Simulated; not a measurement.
**Molecular dynamics of Na7H8O8**

Input:

```yaml
crystal:
  lattice:
    - [6.868, 0.0, 0.0]
    - [0.0, 6.856, 0.0]
    - [-1.375549, 0.0, 5.708187]
  atoms:
    - { symbol: Na, position: [0.23836763, 0.07650545, 0.77931391] }
    - { symbol: H, position: [0.43826634, 0.36227872, 0.56163403] }
    - { symbol: H, position: [0.07501372, 0.19812704, 0.13150947] }
    - { symbol: O, position: [0.45382853, 0.3553555, 0.73550316] }
    - { symbol: O, position: [-0.0178352, 0.13092653, 0.21430867] }
    - { symbol: Na, position: [0.18181531, 0.86243959, 0.22578707] }
    - { symbol: Na, position: [0.28531614, 0.60640847, 0.83827] }
    - { symbol: H, position: [0.45792599, 0.77049262, 0.55503199] }
    - { symbol: H, position: [-0.02899648, 0.53263305, 0.34539997] }
    - { symbol: O, position: [0.50223022, 0.8554677, 0.70310567] }
    - { symbol: O, position: [-0.02872508, 0.64920331, 0.24462446] }
    - { symbol: Na, position: [0.75491186, 0.38084023, 0.24371745] }
    - { symbol: Na, position: [0.71930772, 0.1296228, 0.79401381] }
    - { symbol: H, position: [1.03499557, 0.36097419, 0.51587014] }
    - { symbol: H, position: [0.43725444, 0.16089109, 0.012363] }
    - { symbol: O, position: [0.96181054, 0.36194589, 0.65099217] }
    - { symbol: O, position: [0.46401895, 0.09867706, 0.17618121] }
    - { symbol: Na, position: [0.7664757, 0.91075169, 0.27256778] }
    - { symbol: Na, position: [0.77188949, 0.62924075, 0.83184075] }
    - { symbol: H, position: [0.88707025, 0.85546707, 0.66286969] }
    - { symbol: H, position: [0.46442221, 0.48451394, 0.24920754] }
    - { symbol: O, position: [0.98560562, 0.89402299, 0.80483255] }
    - { symbol: O, position: [0.51881798, 0.62174301, 0.23878036] }
basis:
  ecutwfc: 420.0
kpoints:
  mp_grid: { grid: [2, 2, 2] }
hamiltonian:
  xc: lda
scf:
  occupations: { method: fermi_dirac, width: 0.05 }
  lower_state_search: "off"
md:
  timestep: 0.5
  n_steps: 200
  ensemble: nvt_langevin
  temperature: 1170.0
  initial_velocities: maxwell_boltzmann
  seed: 79419
  friction: 0.05
```

Run as:

```bash
$ dft run input.yaml --threads 1 --pin off --max-ram 3072MiB --backend cpu --events-out ev --progress --plain --runs-dir out
```

It goes on from the last frame of an earlier run, with new velocities.

Output, in part (step lines):

```
md step     0: t =     0.00 fs  T =  1119.1 K  F+E_penalty+E_count = -14837.79702887 eV  E_kin = 3.327152 eV  (13 SCF iters)
md step     1: t =     0.50 fs  T =  1232.7 K  F+E_penalty+E_count = -14837.78811448 eV  E_kin = 3.664695 eV  (11 SCF iters)
md step     2: t =     1.00 fs  T =  1287.3 K  F+E_penalty+E_count = -14837.77042634 eV  E_kin = 3.827034 eV  (12 SCF iters)
md step     3: t =     1.50 fs  T =  1294.9 K  F+E_penalty+E_count = -14837.72228504 eV  E_kin = 3.849579 eV  (12 SCF iters)
md step     4: t =     2.00 fs  T =  1229.7 K  F+E_penalty+E_count = -14837.65380924 eV  E_kin = 3.655797 eV  (11 SCF iters)
md step     5: t =     2.50 fs  T =  1246.4 K  F+E_penalty+E_count = -14837.60247917 eV  E_kin = 3.705487 eV  (9 SCF iters)
md step     6: t =     3.00 fs  T =  1275.7 K  F+E_penalty+E_count = -14837.60821820 eV  E_kin = 3.792686 eV  (9 SCF iters)
md step     7: t =     3.50 fs  T =  1321.4 K  F+E_penalty+E_count = -14837.66353006 eV  E_kin = 3.928599 eV  (10 SCF iters)
[... lines left out ...]
md step   200: t =   100.00 fs  T =  1386.3 K  F+E_penalty+E_count = -14836.49262328 eV  E_kin = 4.121492 eV  (14 SCF iters)
```

The steps, from the saved trajectory:

| time (fs) | T (K) | potential energy less start (eV) |
| --- | --- | --- |
| 0.0 | 1119 | 0.000 |
| 3.0 | 1276 | 0.189 |
| 6.0 | 1302 | 0.033 |
| 9.0 | 1182 | -0.093 |
| 12.0 | 1205 | -0.322 |
| 15.0 | 1091 | -0.039 |
| 18.0 | 979 | 0.111 |
| 21.0 | 893 | 0.150 |
| 24.0 | 941 | 0.146 |
| 27.0 | 990 | 0.079 |
| 30.0 | 1139 | 0.065 |
| 33.0 | 1156 | 0.450 |
| 36.0 | 1098 | 0.878 |
| 39.0 | 899 | 0.811 |
| 42.0 | 1036 | 0.781 |
| 45.0 | 1061 | 0.575 |
| 48.0 | 1099 | 0.548 |
| 51.0 | 1041 | 0.532 |
| 54.0 | 895 | 0.378 |
| 57.0 | 778 | 0.574 |
| 60.0 | 1073 | 0.344 |
| 63.0 | 1162 | 0.346 |
| 66.0 | 1158 | 0.720 |
| 69.0 | 1147 | 1.260 |
| 72.0 | 1102 | 1.340 |
| 75.0 | 993 | 1.772 |
| 78.0 | 1004 | 1.653 |
| 81.0 | 1088 | 1.270 |
| 84.0 | 1400 | 1.017 |
| 87.0 | 1163 | 1.238 |
| 90.0 | 1183 | 1.289 |
| 93.0 | 1198 | 1.417 |
| 96.0 | 1303 | 1.329 |
| 99.0 | 1486 | 1.176 |

The run went to its last step. A run of 0.1 ps of so small a system gives no equilibrium averages. Limits of this set-up: coarse k mesh, odd electron count without spin.

Mean squared displacements from the first frame to the last, about the centre of mass: Na 0.32 Å², H 0.80 Å², O 0.12 Å².

Last frame:

```xyz
23
Lattice="6.8680 0.0000 0.0000 0.0000 6.8560 0.0000 -1.3755 0.0000 5.7082" Properties=species:S:1:pos:R:3
Na 0.137 0.280 3.771
H 1.381 2.401 3.585
H -0.306 1.603 1.146
O 1.795 1.991 4.364
O -0.893 0.795 0.974
Na 1.384 6.083 1.226
Na 1.052 4.240 4.991
H 3.013 5.586 3.330
H -0.131 4.029 2.254
O 2.524 5.564 4.194
O -0.775 4.156 1.578
Na 4.458 2.621 1.861
Na 3.960 0.774 4.372
H 6.026 2.920 4.383
H 2.685 1.537 0.164
O 5.388 2.511 3.702
O 2.974 0.954 0.959
Na 4.315 5.768 1.340
Na 4.191 4.167 5.247
H 4.759 5.901 4.317
H 2.002 3.538 1.135
O 5.552 6.109 4.920
O 2.927 3.881 1.351
```

Time of the run: 28 min on 1 thread of Arm Neoverse V1, with other jobs on the host, peak memory 0.58 GiB.
